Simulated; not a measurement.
# BaGaGeH: response to strain

BaGaGeH is deformed so: zz strain of +1 %. What stress and forces result, by LAPW, PAW and all-electron datasets made for the crystal?

Computed with an electronic-structure code (DFT PBEsol, scalar-relativistic, unless a step's input says otherwise).

## Step 1: The structure to begin with

Symmetry: P3m1, No. 156, trigonal system. The conventional cell has a = 4.376 Å, b = 4.376 Å, c = 5.269 Å, α = 90.00°, β = 90.00°, γ = 120.00°. Around Ba (site symmetry 3m) lie 3 H at 2.60 Å. Around Ga (site symmetry 3m) lie 1 H at 1.75 Å. Around Ge (site symmetry 3m) lie 3 Ga at 2.59 Å. H (site symmetry 3m) is surrounded by 1 Ga at 1.75 Å and 3 Ba at 2.60 Å.

Coordinates:

```cif
data_structure
_symmetry_space_group_name_H-M 'P3m1'
_symmetry_Int_Tables_number 156
_cell_length_a 4.3758
_cell_length_b 4.3758
_cell_length_c 5.2687
_cell_angle_alpha 90.000
_cell_angle_beta 90.000
_cell_angle_gamma 120.000
_cell_volume 87.37
loop_
_atom_site_label
_atom_site_type_symbol
_atom_site_symmetry_multiplicity
_atom_site_Wyckoff_symbol
_atom_site_fract_x
_atom_site_fract_y
_atom_site_fract_z
_atom_site_occupancy
Ba1 Ba 1 b 0.33333 0.66667 0.00000 1
Ga1 Ga 1 a 0.00000 0.00000 0.55060 1
Ge1 Ge 1 c 0.66667 0.33333 0.44630 1
H1 H 1 a 0.00000 0.00000 0.88300 1
```

The file gives the conventional cell by its symmetry; the runs use the cell typed in the input.

Atoms are numbered in the order of the input: Ba1, Ga2, Ge3, H4.

## Step 2: After the deformation

Space group P3m1 before, P3m1 after.

## Step 3: All-electron LAPW

The input, input.yaml:

```yaml
crystal:
  lattice:
    - [4.3757982845, 0.0, 0.0]
    - [-2.1878991422, 3.7895524762, 0.0]
    - [0.0, 0.0, 5.321387]
  atoms:
    - { symbol: Ba, position: [0.3333333333, 0.6666666667, 0.0] }
    - { symbol: Ga, position: [0.0, 0.0, 0.5506] }
    - { symbol: Ge, position: [0.6666666667, 0.3333333333, 0.4463] }
    - { symbol: H, position: [0.0, 0.0, 0.883] }
kpoints:
  mp_grid: { grid: [8, 8, 6] }
  band_path:
    path:
      - [0.0, 0.0, 0.0]
      - [0.5, 0.0, 0.0]
      - [0.3333333333, 0.3333333333, 0.0]
      - [0.0, 0.0, 0.0]
      - [0.0, 0.0, 0.5]
      - [0.5, 0.0, 0.5]
      - [0.3333333333, 0.3333333333, 0.5]
      - [0.0, 0.0, 0.5]
      - [0.5, 0.0, 0.5]
    npoints: 5
scf:
  occupations: { method: fermi_dirac, width: 0.02 }
hamiltonian:
  xc: pbesol
  pseudopotentials: { kind: all_electron, lapw: { basis_error: 0.001 } }
output:
  forces: true
  stress: true
  eigenvalues: true
```

Started as:

```bash
$ dft run input.yaml --threads 1 --pin off --max-ram 4096MiB --backend cpu --events-out ev --progress --plain --runs-dir out
```

Log (excerpt; [...] marks lines left out):

```text
[...]
Pseudopotentials: kind: all_electron
Pseudopotential: Ba, LAPW, valence charge 28, Koelling and Harmon's equation, gaussian nucleus
Pseudopotential: Ga, LAPW, valence charge 21, Koelling and Harmon's equation, gaussian nucleus
Pseudopotential: Ge, LAPW, valence charge 22, Koelling and Harmon's equation, gaussian nucleus
Pseudopotential: H, LAPW, valence charge 1, Koelling and Harmon's equation, gaussian nucleus
Functional definition: PBEsol
[...]
Crystal: 4 atoms, lattice volume = 88.241 Å³
Basis set: ecut = 349.78015736614947 eV, 1325 PW (Γ), exchange–correlation at level 2
Bands: 44, of which v1, the nominal top of the filled ones, is band 36 counted from 1 (35 counted from 0)
Symmetry: 6 space group operations
Space group: P3m1 (ITA 156), of the structure as read, at distance tolerance 4.5e-5 Å
k-points: 50 of 384 (time reversal used)
[...]
SCF iter   1: F=—  HF=-331238.554170 eV  |F-HF|=—  |Δ(HF+E_count)|=         —  Δρ=3.21e-2  dr2=1.15e0  ethr=1.60e-3  ⟨swp⟩=2.0  Hψ=14330  notcnv=0
[...]
the basis was enlarged: its passes take 161.7 KiB over the memory plan, 1 of 1 planned eigensolver slots
[...]
SCF iter  10: F=-331238.063487 eV  HF=-331238.063487 eV  |F-HF|=2.68e-9  |Δ(HF+E_count)|=   3.61e-9  Δρ=2.30e-6  dr2=5.63e-9  ethr=9.68e-11  ⟨swp⟩=3.0  Hψ=6579  notcnv=0
[...]
NSCF: frozen V_eff on 41 k-points
SCF converged after 10 iterations
Free energy (F): -331238.063487 eV
[...]
E sigma→0 (E₀):  -331238.063373 eV
Entropy (-TS):   -0.000229 eV (-0.057 meV/atom)
Fermi energy:    10.209291 eV
[...]
--- Forces (eV/Å), atoms counted from 1 ---
  atom   1  Ba     0.00000000    -0.00000000    -0.00623517
  atom   2  Ga     0.00000000    -0.00000000     0.04946734
  atom   3  Ge    -0.00000000     0.00000000     0.02844947
  atom   4  H     -0.00000000    -0.00000000    -0.07167007
[...]
--- Stress (GPa, compression-positive) ---
       -2.881778       0.000000       0.000000
        0.000000      -2.881778       0.000000
        0.000000       0.000000      -3.307179
  P = ⅓ Tr σ = -3.0236 GPa (-30.236 kbar)
--- Band table (eV; the first three rows and the last of 50) ---
[...]
```

It took 2.5 min on 1 thread of Arm Neoverse V2, shared host; peak memory 0.62 GiB.

This run gives: pressure -3.02 GPa; no gap; largest force 0.072 eV/Å.

## Step 4: PAW on the default files

The input, input.yaml:

```yaml
crystal:
  lattice:
    - [4.3757982845, 0.0, 0.0]
    - [-2.1878991422, 3.7895524762, 0.0]
    - [0.0, 0.0, 5.321387]
  atoms:
    - { symbol: Ba, position: [0.3333333333, 0.6666666667, 0.0] }
    - { symbol: Ga, position: [0.0, 0.0, 0.5506] }
    - { symbol: Ge, position: [0.6666666667, 0.3333333333, 0.4463] }
    - { symbol: H, position: [0.0, 0.0, 0.883] }
kpoints:
  mp_grid: { grid: [8, 8, 6] }
scf:
  occupations: { method: fermi_dirac, width: 0.02 }
hamiltonian:
  xc: pbesol
  pseudopotentials: { kind: paw }
output:
  forces: true
  stress: true
  eigenvalues: true
  efg: { contact_densities: true }
  write_density: true
  write_potential: true
  elf: true
  volumetric_format: npy
```

Started as:

```bash
$ dft run input.yaml --threads 1 --pin off --max-ram 4096MiB --backend cpu --events-out ev --progress --plain --runs-dir out
```

Log (excerpt; [...] marks lines left out):

```text
Ba: output.efg is read without spin–orbit coupling, which moves field gradients at and beside such atoms by some per cent and up to a factor of two; PAW files take it under magnetization.noncollinear and magnetization.spin_orbit
[...]
Pseudopotentials: kind: paw
Pseudopotential: Ba, paw, valence charge 10, recommended cutoff 420 eV (normal)
Pseudopotential: Ga, paw, valence charge 13, recommended cutoff 420 eV (normal)
Pseudopotential: Ge, paw, valence charge 14, recommended cutoff 420 eV (normal)
Pseudopotential: H, paw, valence charge 1, recommended cutoff 420 eV (normal)
Functional definition: PBEsol
[...]
Crystal: 4 atoms, lattice volume = 88.241 Å³
Basis set: ecut = 420 eV, 1751 PW (Γ), exchange–correlation on 60×60×72 points (8 copies of the dense FFT grid, shifted against one another)
[...]
--- Stress (GPa, compression-positive) ---
       -2.891611       0.000000       0.000000
        0.000000      -2.891611      -0.000000
        0.000000      -0.000000      -3.310375
  P = ⅓ Tr σ = -3.0312 GPa (-30.312 kbar)
--- PAW observables at the nuclei: V_zz in 10²¹ V/m², potentials from the cell's mean, atoms counted from 1 ---
  atom   1  Ba V_zz =    +4.559808   η = 0.0000   by run symmetry: allowed
            electrostatic potential = -9622.721640 V   contact ρ = 2062638.941446 e/Å³
  atom   2  Ga V_zz =    +2.708843   η = 0.0000   by run symmetry: allowed
            electrostatic potential = -4131.703000 V   contact ρ = 187053.168871 e/Å³
  atom   3  Ge V_zz =    -7.758400   η = 0.0000   by run symmetry: allowed
            electrostatic potential = -4322.654980 V   contact ρ = 209852.327187 e/Å³
  atom   4  H  V_zz =    +0.314113   η = 0.0000   by run symmetry: allowed
            electrostatic potential = -43.915874 V   contact ρ = 2.682888 e/Å³
--- Band table (eV; the first three rows and the last of 50) ---
[... band rows left out ...]
[...]
```

It took 16 s on 1 thread of Arm Neoverse V2, shared host; peak memory 0.47 GiB.

Read from it: pressure -3.03 GPa; no gap; largest force 0.070 eV/Å; Vzz Ba1 4.56 (η = 0.00), Ga2 2.71 (η = 0.00), Ge3 -7.76 (η = 0.00), H4 0.31 (η = 0.00) (10²¹ V/m²).

Density in a lattice plane of the grid's cell (edges 4.38 and 5.32 Å, at 0.000 of the third edge), which holds Ga and H.

Values in e/Å³, 12 rows by 10 columns:
```
 1.27  0.49  0.15  0.10  0.16  0.20  0.16  0.10  0.15  0.49
 1.16  0.51  0.16  0.08  0.09  0.10  0.09  0.08  0.16  0.51
 0.53  0.36  0.17  0.09  0.07  0.07  0.07  0.09  0.17  0.36
 1.78  0.81  0.27  0.13  0.09  0.09  0.09  0.13  0.27  0.81
35.45  5.94  0.50  0.20  0.15  0.14  0.15  0.20  0.50  5.94
24.92  4.46  0.48  0.22  0.18  0.18  0.19  0.22  0.48  4.46
 1.21  0.62  0.26  0.18  0.17  0.18  0.18  0.17  0.26  0.62
 0.16  0.15  0.13  0.12  0.13  0.14  0.13  0.12  0.13  0.15
 0.06  0.06  0.06  0.08  0.10  0.11  0.10  0.08  0.06  0.06
 0.04  0.04  0.05  0.07  0.10  0.13  0.10  0.07  0.05  0.04
 0.09  0.07  0.06  0.08  0.16  0.22  0.16  0.08  0.06  0.07
 0.28  0.19  0.10  0.11  0.21  0.28  0.21  0.11  0.10  0.18
```
Columns run along the first of these edges and rows up along the second, over one cell in 10 and 12 even steps from the bottom left corner. Atoms in the plane (fractional): Ga at (0.00, 0.55), H at (0.00, 0.88).

ELF in the same plane.

Values, 12 rows by 10 columns:
```
0.99 0.98 0.46 0.09 0.29 0.46 0.29 0.10 0.46 0.98
0.99 0.96 0.51 0.08 0.09 0.15 0.09 0.08 0.51 0.96
0.53 0.49 0.34 0.16 0.10 0.10 0.10 0.16 0.34 0.49
0.15 0.23 0.27 0.36 0.34 0.31 0.34 0.36 0.27 0.23
0.15 0.08 0.28 0.47 0.49 0.45 0.49 0.47 0.28 0.08
0.06 0.10 0.31 0.52 0.51 0.45 0.51 0.52 0.31 0.11
0.23 0.27 0.37 0.52 0.49 0.45 0.49 0.52 0.37 0.27
0.29 0.32 0.39 0.41 0.44 0.45 0.44 0.41 0.39 0.32
0.19 0.19 0.18 0.19 0.20 0.21 0.20 0.19 0.18 0.19
0.10 0.08 0.06 0.07 0.11 0.15 0.11 0.07 0.06 0.08
0.47 0.28 0.07 0.09 0.28 0.40 0.28 0.09 0.07 0.28
0.98 0.87 0.21 0.13 0.43 0.60 0.43 0.13 0.21 0.87
```
Columns run along the first of these edges and rows up along the second, over one cell in 10 and 12 even steps from the bottom left corner. Atoms in the plane (fractional): Ga at (0.00, 0.55), H at (0.00, 0.88).

Both are smooth fields of the valence electrons: close to the nuclei they are not physical.

Maxima of ELF outside the ion cores: 1.00 at H; 0.83 beside Ge, off the lines to its neighbours, 1.4 Å from Ge; 0.68 on the Ge–Ga line, 1.3 Å from Ge.

## Step 5: Datasets made for this crystal

input.yaml: that of step 4 with these lines changed.

```diff
@@ -16,3 +16,3 @@
   xc: pbesol
-  pseudopotentials: { kind: paw }
+  pseudopotentials: { kind: all_electron, datasets: crystal }
 output:
@@ -22,5 +22 @@
   efg: { contact_densities: true }
-  write_density: true
-  write_potential: true
-  elf: true
-  volumetric_format: npy
```

Started as:

```bash
$ dft run input.yaml --threads 1 --pin off --max-ram 4096MiB --backend cpu --events-out ev --progress --plain --runs-dir out
```

Log (excerpt; [...] marks lines left out):

```text
[...]
Ba: output.efg is read without spin–orbit coupling, which moves field gradients at and beside such atoms by some per cent and up to a factor of two; PAW files take it under magnetization.noncollinear and magnetization.spin_orbit
[...]
Pseudopotentials: kind: all_electron
Pseudopotential: Ba, paw, valence charge 10, recommended cutoff 340 eV (normal), Koelling and Harmon's equation, gaussian nucleus
Pseudopotential: Ga, paw, valence charge 13, recommended cutoff 340 eV (normal), Koelling and Harmon's equation, gaussian nucleus
Pseudopotential: Ge, paw, valence charge 14, recommended cutoff 340 eV (normal), Koelling and Harmon's equation, gaussian nucleus
Pseudopotential: H, paw, valence charge 1, recommended cutoff 340 eV (normal), Koelling and Harmon's equation, gaussian nucleus
Functional definition: PBEsol
[...]
Crystal: 4 atoms, lattice volume = 88.241 Å³
[...]
--- Stress (GPa, compression-positive) ---
       -2.883748       0.000000       0.000000
        0.000000      -2.883748      -0.000000
        0.000000      -0.000000      -3.308896
  P = ⅓ Tr σ = -3.0255 GPa (-30.255 kbar)
--- PAW observables at the nuclei: V_zz in 10²¹ V/m², potentials from the cell's mean, atoms counted from 1 ---
  atom   1  Ba V_zz =    +4.594667   η = 0.0000   by run symmetry: allowed
            electrostatic potential = -9620.410135 V   contact ρ = 2062256.363713 e/Å³
  atom   2  Ga V_zz =    +2.723434   η = 0.0000   by run symmetry: allowed
            electrostatic potential = -4130.076146 V   contact ρ = 187121.164584 e/Å³
  atom   3  Ge V_zz =    -7.770151   η = 0.0000   by run symmetry: allowed
            electrostatic potential = -4321.014338 V   contact ρ = 209920.401299 e/Å³
  atom   4  H  V_zz =    +0.311086   η = 0.0000   by run symmetry: allowed
            electrostatic potential = -43.933858 V   contact ρ = 2.686952 e/Å³
--- Band table (eV; the first three rows and the last of 50) ---
[... band rows left out ...]
[...]
```

It took 44 s on 1 thread of Arm Neoverse V2, shared host; peak memory 1 GiB.

This run gives: pressure -3.03 GPa; no gap; largest force 0.071 eV/Å; Vzz Ba1 4.59 (η = 0.00), Ga2 2.72 (η = 0.00), Ge3 -7.77 (η = 0.00), H4 0.31 (η = 0.00) (10²¹ V/m²).

## Step 6: Stress and forces compared

Stress (GPa, compression positive):

```
          method     xx     yy     zz    yz    xz    xy
            LAPW  -2.88  -2.88  -3.31  0.00  0.00  0.00
             PAW  -2.89  -2.89  -3.31  0.00  0.00  0.00
crystal datasets  -2.88  -2.88  -3.31  0.00  0.00  0.00
```

Forces (eV/Å):

| atom | LAPW x | LAPW y | LAPW z | PAW x | PAW y | PAW z | crystal datasets x | crystal datasets y | crystal datasets z |
| --- | --- | --- | --- | --- | --- | --- | --- | --- | --- |
| Ba1 | 0.000 | 0.000 | -0.006 | 0.000 | 0.000 | -0.007 | 0.000 | 0.000 | -0.006 |
| Ga2 | 0.000 | 0.000 | 0.049 | 0.000 | 0.000 | 0.047 | 0.000 | 0.000 | 0.049 |
| Ge3 | 0.000 | 0.000 | 0.028 | 0.000 | 0.000 | 0.029 | 0.000 | 0.000 | 0.028 |
| H4 | 0.000 | 0.000 | -0.072 | 0.000 | 0.000 | -0.070 | 0.000 | 0.000 | -0.071 |

```
          method  pressure (GPa)  largest force (eV/Å)  Vzz Ba1 (10²¹ V/m²)  Vzz Ga2 (10²¹ V/m²)  Vzz Ge3 (10²¹ V/m²)  SCF cycles, by the record's count
            LAPW           -3.02                 0.072                    –                    –                    –                                 10
             PAW           -3.03                 0.070                 4.56                 2.71                -7.76                                  6
crystal datasets           -3.03                 0.071                 4.59                 2.72                -7.77                                  9
```

## Step 7: Results

| quantity | value |
| --- | --- |
| pressure | LAPW -3.02, PAW -3.03, crystal datasets -3.03 GPa |
| largest shear or deviatoric stress (LAPW) | 0.28 GPa |

The largest part of the stress beyond the pressure is 0.28 GPa in size, in the zz component; the atoms are carried along and not relaxed. No run of the undeformed cell stands beside it, so pressure and stress hold what the given cell had before the change, as far as its symmetry allows. PAW: stress within 0.01 GPa of LAPW, forces within 3 meV/Å. Crystal datasets: stress within 0.01 GPa of LAPW, forces within 1 meV/Å. Spin-orbit coupling is left out, though the cell holds Ba; in elements this heavy it can shift bands and gaps by tenths of an eV.
